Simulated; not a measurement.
# FH₃OSiTe: a spread of methods and bases

Aim: run FH₃OSiTe under a spread of inputs, and see what each costs and gives.

Method: the settings change from run to run; program: unnamed code, Gaussian basis.

## 1. The relaxed structure

The structure was relaxed beforehand with PBE0-D4 in a triple-zeta def2 set. Te takes a core potential in def2 sets; no spin-orbit term is included.

7 atoms, charge 0, spin multiplicity 1.

Atoms are counted from 1 here; the program's logs count them from 0.

Bond lengths: O1–Si2 1.628 Å, O1–H5 0.959 Å, Si2–F3 1.594 Å, Si2–Te4 2.490 Å, Si2–H6 1.473 Å, Te4–H7 1.656 Å. Angles: Si2–O1–H5 118.2°, O1–Si2–F3 112.0°, O1–Si2–Te4 109.4°, O1–Si2–H6 105.9°, F3–Si2–Te4 106.9°, F3–Si2–H6 107.4°, Te4–Si2–H6 115.2°, Si2–Te4–H7 90.4°.

Geometry (Å):

```
O    -0.50447    1.14318    1.20606
Si    0.36240    0.04327    0.37666
F     0.06839   -1.44470    0.86814
Te   -0.25775    0.14680   -2.03276
H    -1.45203    1.17765    1.05926
H     1.77515    0.33449    0.67426
H     0.06951   -1.46860   -2.19721
```

## 2. HSE06/def2-TZVPP

Options: charge -1, multiplicity 2, atoms shaken by 0.08 Å.

Contents of in.yaml:

```yaml
crystal:
  periodic: [false, false, false]
  atoms:
    - {symbol: O, position_ang: [-0.512311, 1.161281, 1.168363]}
    - {symbol: Si, position_ang: [0.380733, -0.064392, 0.346758]}
    - {symbol: F, position_ang: [0.076355, -1.421033, 0.788270]}
    - {symbol: Te, position_ang: [-0.255955, 0.114038, -1.920416]}
    - {symbol: H, position_ang: [-1.577749, 1.227794, 1.183763]}
    - {symbol: H, position_ang: [1.868650, 0.341864, 0.756616]}
    - {symbol: H, position_ang: [-0.024814, -1.481574, -2.270720]}
basis:
  gaussian: {orbitals: def2-TZVPP}
total_charge: -1
magnetization: {spin_polarized: true, initial_magnetization: 1}
hamiltonian: {xc: {name: HSE06}}
```

On the command line:

```bash
> dft run in.yaml --threads 2 --pin off --events-out ev --progress --plain --max-ram 4352MiB
```

The log of the run:

```text
Functional definition: HSE06
  name "HSE06"
  cite "Heyd, Scuseria & Ernzerhof, J. Chem. Phys. 118, 8207 (2003) doi:10.1063/1.1564060"
  cite "Krukau, Vydrov, Izmaylov & Scuseria, J. Chem. Phys. 125, 224106 (2006) doi:10.1063/1.2404663"
  cite "Heyd & Scuseria, J. Chem. Phys. 120, 7274 (2004) doi:10.1063/1.1668634"
  cite "Ernzerhof & Perdew, J. Chem. Phys. 109, 3313 (1998) doi:10.1063/1.476928"
  cite "Perdew, Burke & Ernzerhof, Phys. Rev. Lett. 77, 3865 (1996) doi:10.1103/PhysRevLett.77.3865"
  parent pbe
  parameter a = 0.25
  parameter omega = 0.11/bohr
  # The whole range is PBE's own exchange, as in plane waves. The composition of these papers is wPBEh.
  exchange = pbe_x - a*pbe_x_sr(omega) + a*exact_x_sr(omega)
  correlation = pbe_c
1213 factors; their error is unknown
90 factors; integrals over basis functions are off by at most 5.1e-7 eV
mean field evaluation 1: about -19977.3979 eV, gradient 2.1e1 eV
mean field evaluation 2: about -19973.9448 eV, gradient 3.7e1 eV
mean field evaluation 4: about -19979.4638 eV, gradient 2.0e0 eV
mean field evaluation 8: about -19979.4943 eV, gradient 1.0e-1 eV
mean field evaluation 16: about -19979.6688 eV, gradient 9.0e-4 eV
mean field evaluation 32: about -19979.3920 eV, gradient 1.9e0 eV
mean field -19979.66882466 eV, -734.2392866001 hartree, gradient 2.4e-5 eV, S^2 0.754570; 4 other end points of the search recorded, 0 dependent functions left out
reference -19979.66886627 eV, -734.2392881295 hartree; 30, 29 occupied and 166, 167 virtual orbitals, 1213 factors
Total energy: -19979.66886627 eV, -734.2392881295 hartree
```

Wall time 12 s (2 threads of Arm Neoverse V2, shared host); peak memory 0.67 GiB.

⟨S²⟩ 0.755.

## 3. RPBE/def2-SVP

Options: high accuracy.

Contents of in.yaml:

```yaml
crystal:
  periodic: [false, false, false]
  atoms:
    - {symbol: O, position_ang: [-0.504466, 1.143183, 1.206060]}
    - {symbol: Si, position_ang: [0.362404, 0.043266, 0.376657]}
    - {symbol: F, position_ang: [0.068388, -1.444699, 0.868136]}
    - {symbol: Te, position_ang: [-0.257746, 0.146802, -2.032762]}
    - {symbol: H, position_ang: [-1.452032, 1.177655, 1.059265]}
    - {symbol: H, position_ang: [1.775146, 0.334492, 0.674255]}
    - {symbol: H, position_ang: [0.069507, -1.468598, -2.197211]}
basis:
  gaussian: {orbitals: def2-SVP}
hamiltonian: {xc: {name: RPBE}}
accuracy: high
```

Launched as before.

The log of the run:

```text
Functional definition: RPBE
  name "RPBE"
  cite "Hammer, Hansen & Nørskov, Phys. Rev. B 59, 7413 (1999) doi:10.1103/PhysRevB.59.7413"
  cite "Perdew, Burke & Ernzerhof, Phys. Rev. Lett. 77, 3865 (1996) doi:10.1103/PhysRevLett.77.3865"
  parameter kappa = 0.804
  parameter beta = 0.06672455060314922
  exchange = rpbe_x(kappa = kappa, mu = beta*pi^2/3)
  correlation = pbe_c(beta = beta)
1961 factors; integrals over basis functions are off by at most 3.6e-9 eV
mean field evaluation 1: about -19974.7063 eV, gradient 5.9e1 eV
mean field evaluation 2: about -19945.5969 eV, gradient 1.3e2 eV
mean field evaluation 4: about -19980.3722 eV, gradient 1.1e1 eV
mean field evaluation 8: about -19980.5750 eV, gradient 4.7e-1 eV
mean field evaluation 16: about -19980.5756 eV, gradient 5.1e-5 eV
mean field -19980.57556945 eV, -734.2726088567 hartree, gradient 1.7e-8 eV, S^2 0.000000; 0 other end points of the search recorded, 0 dependent functions left out
reference -19980.57557250 eV, -734.2726089689 hartree; 29, 29 occupied and 58, 58 virtual orbitals, 1961 factors
Total energy: -19980.57557250 eV, -734.2726089689 hartree
```

It took 3.2 s on 2 threads of Arm Neoverse V2, shared host.

## 4. B2GP-PLYP/ANO-RCC-VTZP

Options: unrestricted orbitals, atoms shaken by 0.03 Å.

Contents of in.yaml:

```yaml
crystal:
  periodic: [false, false, false]
  atoms:
    - {symbol: O, position_ang: [-0.502598, 1.133745, 1.228968]}
    - {symbol: Si, position_ang: [0.362159, 0.048846, 0.441627]}
    - {symbol: F, position_ang: [0.032464, -1.407154, 0.885426]}
    - {symbol: Te, position_ang: [-0.238456, 0.114829, -2.020152]}
    - {symbol: H, position_ang: [-1.442487, 1.180178, 1.035339]}
    - {symbol: H, position_ang: [1.728115, 0.357382, 0.713982]}
    - {symbol: H, position_ang: [0.080857, -1.454862, -2.196516]}
basis:
  gaussian: {orbitals: ANO-RCC-VTZP}
magnetization: {spin_polarized: true, initial_magnetization: 0}
hamiltonian: {xc: {name: B2GP-PLYP}}
```

Same command.

The log of the run, shortened:

```text
Functional definition: B2GP-PLYP
  name "B2GP-PLYP"
  cite "Karton, Tarnopolsky, Lamère, Schatz & Martin, J. Phys. Chem. A 112, 12868 (2008) doi:10.1021/jp801805p"
  cite "Becke, Phys. Rev. A 38, 3098 (1988) doi:10.1103/PhysRevA.38.3098"
  cite "Lee, Yang & Parr, Phys. Rev. B 37, 785 (1988) doi:10.1103/PhysRevB.37.785"
[...]
1371 factors; integrals over basis functions are off by at most 9.7e-4 eV
[...]
mean field -197541.37898838 eV, -7259.5117794671 hartree, gradient 4.2e-6 eV, S^2 0.000000; 0 other end points of the search recorded, 0 dependent functions left out
25 core orbitals not correlated: weight in the atoms' cores, before any rotation towards them, 1.000 or more for the frozen orbitals, at most 0.000 for the correlated occupied ones
reference -197541.37912654 eV, -7259.5117845444 hartree; 18, 18 occupied and 161, 161 virtual orbitals, 1371 factors
second order -36.83089163 eV of doubles, -0.00000000 eV of singles
Total energy: -197554.63824752 eV, -7259.9990482533 hartree
Relativity: scalar
```

It took 26 s on 2 threads of Arm Neoverse V2, shared host; peak memory 0.9 GiB.

⟨S²⟩ 0.000.

## 5. wB97X/x2c-TZVPPall

Set apart from the defaults: high accuracy.

Contents of in.yaml:

```yaml
crystal:
  periodic: [false, false, false]
  atoms:
    - {symbol: O, position_ang: [-0.504466, 1.143183, 1.206060]}
    - {symbol: Si, position_ang: [0.362404, 0.043266, 0.376657]}
    - {symbol: F, position_ang: [0.068388, -1.444699, 0.868136]}
    - {symbol: Te, position_ang: [-0.257746, 0.146802, -2.032762]}
    - {symbol: H, position_ang: [-1.452032, 1.177655, 1.059265]}
    - {symbol: H, position_ang: [1.775146, 0.334492, 0.674255]}
    - {symbol: H, position_ang: [0.069507, -1.468598, -2.197211]}
basis:
  gaussian: {orbitals: x2c-TZVPPall}
hamiltonian: {xc: {name: wB97X}}
accuracy: high
output: {forces: true}
```

Launched as before.

The log of the run, shortened:

```text
Functional definition: wB97X
  name "wB97X"
  cite "Chai & Head-Gordon, J. Chem. Phys. 128, 084106 (2008) doi:10.1063/1.2834918"
  cite "Becke, J. Chem. Phys. 107, 8554 (1997) doi:10.1063/1.475007"
[...]
  # The coefficients of nought are those of the uniform gas.
[...]
      + exact_x_lr(omega)
[...]
      + integral(e_c_pw_opposite_spin*poly(b97_u_opposite, 1, cos1, cos2, cos3, cos4))
3555 factors; integrals over basis functions are off by at most 2.7e-8 eV
453 factors; integrals over basis functions are off by at most 2.3e-9 eV
[...]
mean field -197594.11633309 eV, -7261.4498411385 hartree, gradient 8.0e-8 eV, S^2 0.000000; 0 other end points of the search recorded, 0 dependent functions left out
[...]
reference -197594.11633018 eV, -7261.4498410315 hartree; 43, 43 occupied and 163, 163 virtual orbitals, 3555 factors
Total energy: -197594.11633018 eV, -7261.4498410315 hartree
Relativity: scalar
Atom 0 at    -0.504466     1.143183     1.206060 Å, force    -0.201307    -0.013019    -0.036720 eV/Å
Atom 1 at     0.362404     0.043266     0.376657 Å, force     0.153623     0.120164    -0.042090 eV/Å
Atom 2 at     0.068388    -1.444699     0.868136 Å, force    -0.019207    -0.067720     0.015237 eV/Å
Atom 3 at    -0.257746     0.146802    -2.032762 Å, force     0.030571    -0.086472     0.063787 eV/Å
Atom 4 at    -1.452032     1.177655     1.059265 Å, force     0.159394     0.020491     0.046743 eV/Å
Atom 5 at     1.775146     0.334492     0.674255 Å, force    -0.106045    -0.031580    -0.026808 eV/Å
Atom 6 at     0.069507    -1.468598    -2.197211 Å, force    -0.017028     0.058136    -0.020148 eV/Å
Dipole moment:    -0.165951     0.113063    -0.110324 e Å
```

It took 54 s on 2 threads of Arm Neoverse V2, shared host; peak memory 1.6 GiB.

Largest force 0.205 eV/Å, dipole 1.10 D.

## 6. wB97M-V/def2-mTZVP

This run has atoms shaken by 0.03 Å.

Contents of in.yaml:

```yaml
crystal:
  periodic: [false, false, false]
  atoms:
    - {symbol: O, position_ang: [-0.541726, 1.153569, 1.222009]}
    - {symbol: Si, position_ang: [0.366521, 0.071479, 0.357822]}
    - {symbol: F, position_ang: [0.070524, -1.473610, 0.871280]}
    - {symbol: Te, position_ang: [-0.275538, 0.162983, -2.021953]}
    - {symbol: H, position_ang: [-1.465762, 1.153824, 1.089849]}
    - {symbol: H, position_ang: [1.788746, 0.341473, 0.687763]}
    - {symbol: H, position_ang: [0.063814, -1.441889, -2.188145]}
basis:
  gaussian: {orbitals: def2-mTZVP}
hamiltonian: {xc: {name: wB97M-V}}
output: {forces: true}
```

The command is unchanged.

The log of the run, shortened:

```text
Functional definition: wB97M-V
  name "wB97M-V"
  cite "Mardirossian & Head-Gordon, J. Chem. Phys. 144, 214110 (2016) doi:10.1063/1.4952647"
  cite "Becke, J. Chem. Phys. 107, 8554 (1997) doi:10.1063/1.475007"
  cite "Vydrov & Van Voorhis, J. Chem. Phys. 133, 244103 (2010) doi:10.1063/1.3521275"
  # Of w^i u^j: cxij and so on, Table III.
[...]
  gx(w, u) = 1 - cx + cx01*u + cx10*w
  gss(w, u) = css00 + css04*u^4 + css10*w + css20*w^2 + css43*w^4*u^3
  gos(w, u) = cos00 + cos10*w + (cos20 + cos21*u)*w^2 + (cos60 + cos61*u)*w^6
[...]
      + integral(e_c_pw_mod_opposite_spin*gos(b97_w_opposite, b97_u_opposite)) + vv10(b, c)
1064 factors; integrals over basis functions are off by at most 1.1e-3 eV
302 factors; integrals over basis functions are off by at most 1.9e-5 eV
[...]
mean field -19986.38384430 eV, -734.4860590206 hartree, gradient 1.5e-5 eV, S^2 0.000000; 0 other end points of the search recorded, 0 dependent functions left out
[...]
reference -19986.38388963 eV, -734.4860606865 hartree; 29, 29 occupied and 81, 81 virtual orbitals, 1064 factors
Total energy: -19986.38388963 eV, -734.4860606865 hartree
Atom 0 at    -0.541726     1.153569     1.222009 Å, force     2.204137    -0.345043    -0.071904 eV/Å
Atom 1 at     0.366521     0.071479     0.357822 Å, force    -0.199131    -0.869493     1.067308 eV/Å
Atom 2 at     0.070524    -1.473610     0.871280 Å, force     0.234744     1.196955    -0.450527 eV/Å
Atom 3 at    -0.275538     0.162983    -2.021953 Å, force    -0.065414     0.210664    -0.131819 eV/Å
Atom 4 at    -1.465762     1.153824     1.089849 Å, force    -1.789450    -0.008350    -0.278842 eV/Å
Atom 5 at     1.788746     0.341473     0.687763 Å, force    -0.426668     0.003542    -0.122283 eV/Å
Atom 6 at     0.063814    -1.441889    -2.188145 Å, force     0.041782    -0.188276    -0.011933 eV/Å
Dipole moment:    -0.136879     0.176826    -0.200734 e Å
```

It took 9 s on 2 threads of Arm Neoverse V2, shared host; peak memory 0.33 GiB.

Largest force 2.232 eV/Å, dipole 1.44 D.

## 7. RPBE/def2-mTZVPP

Set apart from the defaults: atoms shaken by 0.03 Å, D4 dispersion, the search for lower states set to full.

Contents of in.yaml:

```yaml
crystal:
  periodic: [false, false, false]
  atoms:
    - {symbol: O, position_ang: [-0.517008, 1.122670, 1.199036]}
    - {symbol: Si, position_ang: [0.352826, 0.014069, 0.380862]}
    - {symbol: F, position_ang: [0.044415, -1.448153, 0.850392]}
    - {symbol: Te, position_ang: [-0.253388, 0.169345, -1.991601]}
    - {symbol: H, position_ang: [-1.488104, 1.173851, 1.096999]}
    - {symbol: H, position_ang: [1.762118, 0.348082, 0.653275]}
    - {symbol: H, position_ang: [0.090821, -1.480693, -2.186638]}
basis:
  gaussian: {orbitals: def2-mTZVPP}
hamiltonian: {xc: {name: RPBE}, dispersion: d4}
scf: {lower_state_search: full}
output: {forces: true}
```

Launched as before.

The log of the run, shortened:

```text
Functional definition: RPBE
  name "RPBE"
  cite "Hammer, Hansen & Nørskov, Phys. Rev. B 59, 7413 (1999) doi:10.1103/PhysRevB.59.7413"
  cite "Perdew, Burke & Ernzerhof, Phys. Rev. Lett. 77, 3865 (1996) doi:10.1103/PhysRevLett.77.3865"
[...]
1081 factors; their error is unknown
[...]
mean field -19989.47632472 eV, -734.5997055799 hartree, gradient 2.6e-5 eV, S^2 0.000000; 0 other end points of the search recorded, 0 dependent functions left out
[...]
reference -19989.47636226 eV, -734.5997069593 hartree; 29, 29 occupied and 97, 97 virtual orbitals, 1081 factors
Total energy: -19990.03090158 eV, -734.6200859034 hartree
Atom 0 at    -0.517008     1.122670     1.199036 Å, force    -0.755609     0.778201     0.610790 eV/Å
Atom 1 at     0.352826     0.014069     0.380862 Å, force     0.676973     1.368347    -0.554586 eV/Å
Atom 2 at     0.044415    -1.448153     0.850392 Å, force    -0.297342    -2.020596     0.703913 eV/Å
Atom 3 at    -0.253388     0.169345    -1.991601 Å, force    -0.144753    -0.299672    -0.872323 eV/Å
Atom 4 at    -1.488104     1.173851     1.096999 Å, force     0.399413    -0.111106    -0.052405 eV/Å
Atom 5 at     1.762118     0.348082     0.653275 Å, force     0.187320    -0.035156     0.154569 eV/Å
Atom 6 at     0.090821    -1.480693    -2.186638 Å, force    -0.066001     0.319983     0.010042 eV/Å
Dipole moment:    -0.162278     0.093429    -0.042305 e Å
```

It took 1.8 s on 2 threads of Arm Neoverse V2, shared host.

Largest force 2.160 eV/Å, dipole 0.92 D.

## 8. RPA/def2-TZVPP

Set apart from the defaults: charge -1, multiplicity 2, atoms shaken by 0.08 Å, relativity set to scalar.

Contents of in.yaml:

```yaml
crystal:
  periodic: [false, false, false]
  atoms:
    - {symbol: O, position_ang: [-0.420998, 1.250669, 1.116045]}
    - {symbol: Si, position_ang: [0.421928, 0.127741, 0.308382]}
    - {symbol: F, position_ang: [0.098741, -1.394956, 0.973932]}
    - {symbol: Te, position_ang: [-0.117119, 0.238822, -1.920200]}
    - {symbol: H, position_ang: [-1.579445, 1.158184, 1.179283]}
    - {symbol: H, position_ang: [1.810881, 0.271445, 0.832455]}
    - {symbol: H, position_ang: [0.190885, -1.443835, -2.373014]}
basis:
  gaussian: {orbitals: def2-TZVPP}
total_charge: -1
magnetization: {spin_polarized: true, initial_magnetization: 1}
hamiltonian: {xc: {name: HF}, pseudopotentials: {relativity: scalar}}
correlation: {method: rpa}
```

The command is unchanged.

The log of the run:

```text
Functional definition: HF
  name "HF"
  cite "Fock, Z. Phys. 61, 126 (1930) doi:10.1007/BF01340294"
  parent pbe
  exchange = exact_x
  correlation = 0
1358 factors; integrals over basis functions are off by at most 1.1e-3 eV
mean field evaluation 1: about -19937.9956 eV, gradient 1.9e1 eV
mean field evaluation 2: about -19938.0193 eV, gradient 1.9e1 eV
mean field evaluation 4: about -19940.1198 eV, gradient 2.7e0 eV
mean field evaluation 8: about -19940.3263 eV, gradient 3.2e-1 eV
mean field evaluation 16: about -19940.3333 eV, gradient 2.2e-6 eV
mean field -19940.33334509 eV, -732.7937343886 hartree, gradient 1.2e-6 eV, S^2 0.773145; 2 other end points of the search recorded, 0 dependent functions left out
11 core orbitals not correlated: weight in the atoms' cores, before any rotation towards them, 1.000 or more for the frozen orbitals, at most 0.000 for the correlated occupied ones
reference -19940.33334509 eV, -732.7937343886 hartree; 19, 18 occupied and 166, 167 virtual orbitals, 1358 factors
Total energy: -19972.91734396 eV, -733.9911742608 hartree
Relativity: scalar
```

Run time: 10 s. Hardware: 2 threads of Arm Neoverse V2, shared host; peak memory 0.56 GiB.

⟨S²⟩ 0.773.

## 9. B3LYP5/def2-TZVP

Set apart from the defaults: multiplicity 3, the search for lower states set to off.

Contents of in.yaml:

```yaml
crystal:
  periodic: [false, false, false]
  atoms:
    - {symbol: O, position_ang: [-0.504466, 1.143183, 1.206060]}
    - {symbol: Si, position_ang: [0.362404, 0.043266, 0.376657]}
    - {symbol: F, position_ang: [0.068388, -1.444699, 0.868136]}
    - {symbol: Te, position_ang: [-0.257746, 0.146802, -2.032762]}
    - {symbol: H, position_ang: [-1.452032, 1.177655, 1.059265]}
    - {symbol: H, position_ang: [1.775146, 0.334492, 0.674255]}
    - {symbol: H, position_ang: [0.069507, -1.468598, -2.197211]}
basis:
  gaussian: {orbitals: def2-TZVP}
magnetization: {spin_polarized: true, initial_magnetization: 2}
hamiltonian: {xc: {name: B3LYP5}}
scf: {lower_state_search: off}
output: {forces: true}
```

The command is unchanged.

The log of the run, shortened:

```text
Functional definition: B3LYP5
  name "B3LYP5"
  cite "Stephens, Devlin, Chabalowski & Frisch, J. Phys. Chem. 98, 11623 (1994) doi:10.1021/j100096a001"
  cite "Becke, Phys. Rev. A 38, 3098 (1988) doi:10.1103/PhysRevA.38.3098"
  cite "Lee, Yang & Parr, Phys. Rev. B 37, 785 (1988) doi:10.1103/PhysRevB.37.785"
  cite "Vosko, Wilk & Nusair, Can. J. Phys. 58, 1200 (1980) doi:10.1139/p80-159"
[...]
1123 factors; their error is unknown
[...]
mean field -19982.84431048 eV, -734.3559835516 hartree, gradient 4.6e-6 eV, S^2 2.005265; 0 other end points of the search recorded, 0 dependent functions left out
[...]
reference -19982.84454490 eV, -734.3559921667 hartree; 30, 28 occupied and 137, 139 virtual orbitals, 1123 factors
Total energy: -19982.84454490 eV, -734.3559921667 hartree
Atom 0 at    -0.504466     1.143183     1.206060 Å, force    -0.008527    -0.045871     0.080233 eV/Å
Atom 1 at     0.362404     0.043266     0.376657 Å, force     0.698574    -0.254450     0.644600 eV/Å
Atom 2 at     0.068388    -1.444699     0.868136 Å, force    -0.199998    -0.511519     0.459439 eV/Å
Atom 3 at    -0.257746     0.146802    -2.032762 Å, force    -1.048875     3.631407    -1.189382 eV/Å
Atom 4 at    -1.452032     1.177655     1.059265 Å, force    -0.212990     0.138097     0.003588 eV/Å
Atom 5 at     1.775146     0.334492     0.674255 Å, force     0.039802     0.169452    -0.071433 eV/Å
Atom 6 at     0.069507    -1.468598    -2.197211 Å, force     0.732013    -3.127115     0.072955 eV/Å
Dipole moment:    -0.195211     0.160061    -0.137993 e Å
Checks for a lower state left out: stability, starts, cluster_reference, orbital_swaps, neighbouring_geometries, increment
```

It took 4.3 s on 2 threads of Arm Neoverse V2, shared host; peak memory 0.44 GiB.

Largest force 3.963 eV/Å, dipole 1.38 D, ⟨S²⟩ 2.005.

## 10. B97M-V/def2-TZVPP

This run has a point charge of 0.50 e beside it.

Changes to in.yaml since step 9:

```diff
@@ -11,6 +11,3 @@
 basis:
-  gaussian: {orbitals: def2-TZVP}
-magnetization: {spin_polarized: true, initial_magnetization: 2}
-hamiltonian: {xc: {name: B3LYP5}}
-scf: {lower_state_search: off}
-output: {forces: true}
+  gaussian: {orbitals: def2-TZVPP, point_charges: [{charge: 0.50, position_ang: [6.333, -0.974, 0.697]}]}
+hamiltonian: {xc: {name: B97M-V}}
```

The command is unchanged.

The log of the run, shortened:

```text
Functional definition: B97M-V
  name "B97M-V"
  cite "Mardirossian & Head-Gordon, J. Chem. Phys. 142, 074111 (2015) doi:10.1063/1.4907719"
  cite "Becke, J. Chem. Phys. 107, 8554 (1997) doi:10.1063/1.475007"
  cite "Vydrov & Van Voorhis, J. Chem. Phys. 133, 244103 (2010) doi:10.1063/1.3521275"
  # Of w^i u^j: cxij and so on, Table III.
[...]
  gx(w, u) = cx00 + cx01*u + cx02*u^2 + (cx10 + cx11*u)*w
  gss(w, u) = css00 + css02*u^2 + css10*w + (css32*w^3 + css42*w^4)*u^2
  gos(w, u) = cos00 + cos01*u + cos03*u^3 + cos10*w + cos32*w^3*u^2
[...]
      + integral(e_c_pw_mod_opposite_spin*gos(b97_w_opposite, b97_u_opposite)) + vv10(b, c)
1158 factors; their error is unknown
[...]
mean field -19986.01708951 eV, -734.4725810304 hartree, gradient 4.0e-5 eV, S^2 0.000000; 0 other end points of the search recorded, 0 dependent functions left out
reference -19986.01714590 eV, -734.4725831028 hartree; 29, 29 occupied and 167, 167 virtual orbitals, 1158 factors
Total energy: -19986.01714590 eV, -734.4725831028 hartree
```

It took 9 s on 2 threads of Arm Neoverse V2, shared host; peak memory 0.29 GiB.

## 11. All runs side by side

```tsv
level	charge	multiplicity	geometry	functions	energy (eV)	time
HSE06/def2-TZVPP	-1	2	shaken	196	-19979.669	12 s
RPBE/def2-SVP	0	1	relaxed	87	-19980.576	3.2 s
B2GP-PLYP/ANO-RCC-VTZP	0	1	shaken	204	-197554.638	26 s
wB97X/x2c-TZVPPall	0	1	relaxed	206	-197594.116	54 s
wB97M-V/def2-mTZVP	0	1	shaken	110	-19986.384	9 s
RPBE/def2-mTZVPP	0	1	shaken	126	-19990.031	1.8 s
RPA/def2-TZVPP	-1	2	shaken	196	-19972.917	10 s
B3LYP5/def2-TZVP	0	3	relaxed	167	-19982.845	4.3 s
B97M-V/def2-TZVPP	0	1	relaxed, point charge	196	-19986.017	9 s
```

## 12. What came out

| quantity | value |
| --- | --- |
| runs | 9 |
| quickest | RPBE/def2-mTZVPP, 1.8 s |
| slowest | wB97X/x2c-TZVPPall, 54 s |
| spread of total energies, same state and geometry | 177613.5 eV |

Run time spans a factor of 30, from RPBE/def2-mTZVPP to wB97X/x2c-TZVPPall. The jobs differ in tasks and options as well as level. Total energies at one charge and spin differ by 177614 eV between levels, so only differences within one level mean anything. Some of these runs are scalar-relativistic and others not, which shifts the totals of all-electron atoms past neon by eV; core potentials, where a basis has them, take the core out of the total altogether. At the PBE0-D4/def2-TZVP geometry and in the same state, runs without warnings or point charges leave forces up to 0.21 eV/Å (wB97X/x2c-TZVPPall), against 2.2 eV/Å where the atoms were moved.
